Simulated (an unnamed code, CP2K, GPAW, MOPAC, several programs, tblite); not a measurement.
# SrZn2As2 from cheap methods to r2SCAN, part 2 of 2

Aim: run SrZn2As2 through methods of unlike cost and see what each gets.

Several programs; a static lattice, no spin polarisation. Earlier steps stand in the parts before.

**6. coarse PBE (low cutoff and mesh, the unnamed code)**

input.yaml reads:

```yaml
crystal:
  lattice:
    - [4.2156479932, 0.0, 0.0]
    - [-2.1078239966, 3.6508582555, 0.0]
    - [0.0, 0.0, 7.2671022081]
  atoms:
    - { symbol: Sr, position: [0.0, 0.0, 0.0] }
    - { symbol: Zn, position: [0.6666666667, 0.3333333333, 0.3715805549] }
    - { symbol: Zn, position: [0.3333333333, 0.6666666667, 0.6284194451] }
    - { symbol: As, position: [0.6666666667, 0.3333333333, 0.7278959669] }
    - { symbol: As, position: [0.3333333333, 0.6666666667, 0.2721040331] }
kpoints:
  mp_grid: { grid: [6, 6, 2] }
  band_path:
    path:
      - [0.0, 0.0, 0.0]
      - [0.5, 0.0, 0.0]
      - [0.3333333333, 0.3333333333, 0.0]
      - [0.0, 0.0, 0.5]
      - [0.5, 0.0, 0.5]
      - [0.3333333333, 0.3333333333, 0.5]
      - [0.0, 0.0, 0.101563]
    npoints: 1
hamiltonian:
  xc: pbe
scf:
  occupations: { method: fermi_dirac, width: 0.02 }
  n_extra_bands: 5
output:
  forces: true
  stress: true
  eigenvalues: true
basis:
  ecutwfc: 260
```

Launch:

```console
$ dft run input.yaml --threads 2 --pin off --max-ram 3686MiB --backend cpu --events-out ev --progress --plain --runs-dir out
```

Log, cut to the lines that bear on the results:

```text
Warning: basis.ecutwfc = 260 eV is below the records' recommended 420 eV, and the density's cutoff is lower with it unless basis.ecutrho_ratio is high enough to keep the records' density cutoff: compare with a run at a higher cutoff
Warning: RAYON_NUM_THREADS=2 ignored (pool sized by the plan → 2); use --threads N
scf.n_extra_bands = 5 over 32 filled bands (N_el = 64.0): the run solves 37 bands
[...]
Pseudopotentials: kind: paw
Pseudopotential: Sr, paw, valence charge 10, recommended cutoff 420 eV (normal), Sr.paw
Pseudopotential: Zn, paw, valence charge 12, recommended cutoff 420 eV (normal), Zn.paw
Pseudopotential: As, paw, valence charge 15, recommended cutoff 420 eV (normal), As.paw
Functional definition: PBE
[...]
Crystal: 5 atoms, lattice volume = 111.846 Å³
Basis set: ecut = 260 eV, 1075 PW (Γ), exchange–correlation on 48×48×80 points (8 copies of the dense FFT grid, shifted against one another)
Bands: 37, of which v1, the nominal top of the filled ones, is band 32 counted from 1 (31 counted from 0)
[...]
k-points: 14 of 72
[...]
SCF iter   1: F=—  HF=-19895.778184 eV  |F-HF|=—  |Δ(HF+E_count)|=         —  Δρ=7.91e-3  dr2=3.26e-2  ethr=1.77e-3  ⟨swp⟩=7.9  Hψ=2472  notcnv=0
[...]
SCF iter   8: F=-19895.537729 eV  HF=-19895.537729 eV  |F-HF|=1.82e-8  |Δ(HF+E_count)|=   3.48e-7  Δρ=3.75e-6  dr2=2.54e-8  ethr=1.56e-10  ⟨swp⟩=9.1  Hψ=2211  notcnv=0
[...]
NSCF: frozen V_eff on 7 k-points
SCF converged after 8 iterations
Free energy (F): -19895.537729 eV
[...]
E sigma→0 (E₀):  -19895.537729 eV
Entropy (-TS):   -0.000001 eV (-0.000 meV/atom)
Fermi energy:    9.439956 eV
[...]
--- Forces (eV/Å), atoms counted from 1 ---
  atom   1  Sr     0.00000000    -0.00000000     0.00000000
  atom   2  Zn    -0.00000000    -0.00000000    -0.04796934
  atom   3  Zn     0.00000000     0.00000000     0.04796934
  atom   4  As     0.00000000    -0.00000000     0.11976877
  atom   5  As     0.00000000     0.00000000    -0.11976877
[...]
--- Stress (GPa, compression-positive) ---
        1.668998       0.000000       0.000000
        0.000000       1.668998      -0.000000
        0.000000      -0.000000       1.590241
  P = ⅓ Tr σ = 1.6427 GPa (16.427 kbar)
--- Band table (eV; the first three rows and the last of 14) ---
[...]
```

Run time: 1.4 s. Hardware: 2 threads of Arm Neoverse V2, shared host; peak memory 0.34 GiB.

Gap 0.38 eV; pressure 1.6 GPa.

Further single points at scaled volumes (the reference cell, shape and fractional coordinates held; logs not shown):

```csv
volume (Å³/atom),"energy (meV/atom, from the lowest)"
20.58,48.4
21.47,22.3
22.37,0.0
23.26,3.1
24.16,13.6
25.05,28.0
```

No fit is made from these points.

**7. PBE (plane waves, the unnamed code)**

Changes to input.yaml since step 6:

```diff
@@ -12,3 +12,3 @@
 kpoints:
-  mp_grid: { grid: [6, 6, 2] }
+  mp_grid: { grid: [12, 12, 4] }
   band_path:
@@ -26,3 +26,3 @@
 scf:
-  occupations: { method: fermi_dirac, width: 0.02 }
+  occupations: { method: fixed }
   n_extra_bands: 5
@@ -32,3 +32 @@
   eigenvalues: true
-basis:
-  ecutwfc: 260
```

Launch:

```console
$ dft run input.yaml --threads 2 --pin off --max-ram 3686MiB --backend cpu --events-out ev --progress --plain --runs-dir out
```

Log, cut to the lines that bear on the results:

```text
Warning: RAYON_NUM_THREADS=2 ignored (pool sized by the plan → 2); use --threads N
scf.n_extra_bands = 5 over 32 filled bands (N_el = 64.0): the run solves 37 bands
[...]
[... 5 set-up lines as earlier in the session ...]
[...]
Crystal: 5 atoms, lattice volume = 111.846 Å³
Basis set: ecut = 420 eV, 2143 PW (Γ), exchange–correlation on 60×60×100 points (8 copies of the dense FFT grid, shifted against one another)
Bands: 37, of which v1, the nominal top of the filled ones, is band 32 counted from 1 (31 counted from 0)
Symmetry: 12 space group operations
Space group: P-3m1 (ITA 164), of the structure as read, at distance tolerance 4.8e-5 Å
[...]
SCF iter   8: F=-19897.889706 eV  HF=-19897.889706 eV  |F-HF|=2.23e-8  |Δ(HF+E_count)|=   2.57e-7  Δρ=3.26e-6  dr2=1.94e-8  ethr=1.56e-10  ⟨swp⟩=13.4  Hψ=14372  notcnv=0
[...]
NSCF: frozen V_eff on 7 k-points
SCF converged after 8 iterations
Free energy (F): -19897.889706 eV
[...]
E sigma→0 (E₀):  -19897.889706 eV
Fermi energy:    9.288283 eV
[...]
--- Forces (eV/Å), atoms counted from 1 ---
  atom   1  Sr     0.00000000    -0.00000000     0.00000000
  atom   2  Zn     0.00000000    -0.00000000    -0.04769599
  atom   3  Zn     0.00000000     0.00000000     0.04769599
  atom   4  As     0.00000000    -0.00000000     0.15511386
  atom   5  As    -0.00000000     0.00000000    -0.15511386
[...]
--- Stress (GPa, compression-positive) ---
        1.631625      -0.000000       0.000000
        0.000000       1.631625      -0.000000
        0.000000      -0.000000       1.514554
  P = ⅓ Tr σ = 1.5926 GPa (15.926 kbar)
--- Band table (eV; the first three rows and the last of 69) ---
[...]
```

Run time: 10 s. Hardware: 2 threads of Arm Neoverse V2, shared host; peak memory 0.51 GiB.

Gap 0.32 eV; pressure 1.6 GPa.

An earlier relaxation at this level, not shown, gives 22.93 Å³ an atom.

Further single points at scaled volumes (its own cell, shape and fractional coordinates held; logs not shown):

```csv
volume (Å³/atom),"energy (meV/atom, from the lowest)"
21.56,16.3
22.25,3.8
22.93,0.0
23.62,3.5
24.31,13.2
```

A third-order Birch-Murnaghan fit gives V₀ = 22.93 Å³ an atom and B₀ = 57 GPa, with shape and fractional coordinates held.

**8. r2SCAN (plane waves, the unnamed code)**

Changes to input.yaml since step 7:

```diff
@@ -24,3 +24,3 @@
 hamiltonian:
-  xc: pbe
+  xc: r2scan
 scf:
```

Launch:

```console
$ dft run input.yaml --threads 2 --pin off --max-ram 3686MiB --backend cpu --events-out ev --progress --plain --runs-dir out
```

Log, cut to the lines that bear on the results:

```text
Warning: RAYON_NUM_THREADS=2 ignored (pool sized by the plan → 2); use --threads N
scf.n_extra_bands = 5 over 32 filled bands (N_el = 64.0): the run solves 37 bands
[...]
[... 1 set-up line as earlier in the session ...]
Pseudopotential: Sr, paw, valence charge 10, recommended cutoff 500 eV (meta_gga), Sr.paw
Pseudopotential: Zn, paw, valence charge 12, recommended cutoff 500 eV (meta_gga), Zn.paw
Pseudopotential: As, paw, valence charge 15, recommended cutoff 500 eV (meta_gga), As.paw
Functional definition: r2SCAN
[...]
Crystal: 5 atoms, lattice volume = 111.846 Å³
Basis set: ecut = 500 eV, 2901 PW (Γ), exchange–correlation on 128×128×216 points (64 copies of the dense FFT grid, shifted against one another)
Bands: 37, of which v1, the nominal top of the filled ones, is band 32 counted from 1 (31 counted from 0)
[... 1 set-up line as earlier in the session ...]
[...]
SCF iter   8: F=-19939.700630 eV  HF=-19939.700630 eV  |F-HF|=1.03e-9  |Δ(HF+E_count)|=   5.42e-7  Δρ=6.32e-6  dr2=6.14e-8  dr2_τ=3.42e-9  ethr=1.56e-10  ⟨swp⟩=12.8  Hψ=17082  notcnv=0
[...]
NSCF: frozen V_eff on 7 k-points
SCF converged after 8 iterations
Free energy (F): -19939.700630 eV
[...]
E sigma→0 (E₀):  -19939.700630 eV
Fermi energy:    9.086354 eV
[...]
--- Forces (eV/Å), atoms counted from 1 ---
  atom   1  Sr     0.00000000    -0.00000000     0.00000000
  atom   2  Zn     0.00000000    -0.00000000    -0.00872285
  atom   3  Zn     0.00000000     0.00000000     0.00872285
  atom   4  As     0.00000000    -0.00000000    -0.00252225
  atom   5  As     0.00000000     0.00000000     0.00252225
[...]
--- Stress (GPa, compression-positive) ---
       -0.045326       0.000000       0.000000
        0.000000      -0.045326      -0.000000
        0.000000      -0.000000       0.056190
  P = ⅓ Tr σ = -0.0115 GPa (-0.115 kbar)
--- Band table (eV; the first three rows and the last of 69) ---
[...]
```

It took 23 s on 2 threads of Arm Neoverse V2, shared host; peak memory 0.77 GiB.

Gap 0.72 eV; pressure 0.0 GPa.

An earlier relaxation at this level, not shown, gives 22.37 Å³ an atom.

Further single points at scaled volumes (its own cell, shape and fractional coordinates held; logs not shown):

```csv
volume (Å³/atom),"energy (meV/atom, from the lowest)"
21.03,17.9
21.70,4.2
22.37,0.0
23.04,3.9
23.71,14.6
```

A third-order Birch-Murnaghan fit gives V₀ = 22.37 Å³ an atom and B₀ = 64 GPa, with shape and fractional coordinates held.

**9. All methods side by side**

Run the same way but not shown above: PM7, GLLB-SC.

Gap and time are those of the single point on the reference cell; the volume comes from each method's relaxation, or else from its energy curve; the modulus is at fixed shape. Times are rough (shared host). GLLB-SC's gap includes its derivative discontinuity.

```csv
method,kind,gap (eV),volume (Å³/atom),B₀ (GPa),atoms computed,CPU time
PM7,semi-empirical,3.10,–,–,90,–
GFN1-xTB (tblite),tight binding,–,–,–,90,–
GFN2-xTB (tblite),tight binding,0.00,23.03,19,90,–
PBE/DZVP,small basis,0.36,23.24,57,5,–
PBE/SZV,small basis,0.56,24.47,57,5,–
coarse PBE,low cutoff and mesh,0.38,–,–,5,2.5 s
GLLB-SC,model potential,0.56,–,–,5,–
PBE,plane waves,0.32,22.93,57,5,20 s
r2SCAN,plane waves,0.72,22.37,64,5,46 s
```

**10. What came out**

This closing draws on all 2 parts.

| quantity | value |
| --- | --- |
| r2SCAN | gap 0.72 eV, 22.37 Å³/atom, B₀ 64 GPa |
| gap: nearest and farthest of the other methods | PBE/SZV, GLLB-SC (about 0.15 eV off); PM7 (+2.38 eV) |
| volume: nearest and farthest of the other methods | GFN2-xTB (tblite) (+3.0 %), PBE/SZV (+9.4 %) |
| bulk modulus: nearest and farthest of the other methods | PBE/DZVP, PBE/SZV (about 12 % off); GFN2-xTB (tblite) (-70 %) |

What this shows: For the gap (full PBE left aside), PBE/SZV, GLLB-SC tie for nearest to r2SCAN; PM7 is farthest. For the volume, of the 3 methods compared (full PBE left aside), GFN2-xTB (tblite) comes nearest to r2SCAN and PBE/SZV is farthest. For the bulk modulus (full PBE left aside), PBE/DZVP, PBE/SZV tie for nearest to r2SCAN; GFN2-xTB (tblite) is farthest. A minimal basis or a coarse cutoff and mesh shifts results by its own error, so closeness to r2SCAN can be chance. Cluster runs see only the k-points that fold onto the zone centre, so their gaps can miss the band edges. GLLB-SC is compared with its derivative discontinuity added. GFN1-xTB (tblite) ended in an unphysical state and is left out of the comparison. No volume is given for PM7, coarse PBE, which can hide a larger miss. GFN2-xTB (tblite) disagrees with r2SCAN even on whether there is a gap. r2SCAN is a yardstick, not the truth: it usually gives gaps below the measured ones.
